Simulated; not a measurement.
# Si in [Ne] 3s2 3p2: an all-electron calculation

Wanted: eigenvalues, radial structure and energy terms of neutral silicon.

The numbers are computed with a radial shooting solver on a logarithmic mesh, Libxc functionals (non-relativistic Kohn-Sham, TPSS, spin-unpolarised, spherical densities, point nucleus), except any that are marked as measured or tabulated.

### 1 Starting point

- element: silicon (Z = 14)
- charge: 0
- electrons: 14
- configuration: [Ne] 3s2 3p2

Outer shells as boxes (Hund's rule):

Si
```
[Ne] core
3s [↑↓]
3p [↑ ][↑ ][  ]
```

### 2 Self-consistent calculation

Input:

```text
Z 14
configuration [Ne] 3s2 3p2
relativity non-relativistic
functional tpss,tpss
spin unpolarised
nucleus point
```

**Question.** What will this run give?

**Answer**, as computed:

```
                        quantity                value
                    total energy   -289.36269 hartree
exchange-correlation share of it               7.18 %
                            −T/E               0.9985
          highest occupied level        3p, -4.088 eV
    most extended occupied level  3p, <r> = 2.78 bohr
 radius at density 0.001 e/bohr³            4.43 bohr
    maxima of the radial density                    3
         ionisation energy, NIST      8.152 (exp.) eV
```

**Reading.** 3 principal shells are occupied and 3 maxima appear in the radial density. −T/E = 0.9985, near the virial value of 1. Minus the highest eigenvalue, 4.088 eV, is 50 % of the tabulated ionisation energy (8.152 eV); the potential of a semilocal functional falls off too fast, so its top eigenvalue is too shallow. Spin polarisation and multiplet splitting are left out.

**Sources of the measured values.**

NIST reports: ionisation energy of Si 8.15168 eV.

Run time: the run behind this took 0.08 s (wall time) on one thread (processor not recorded).
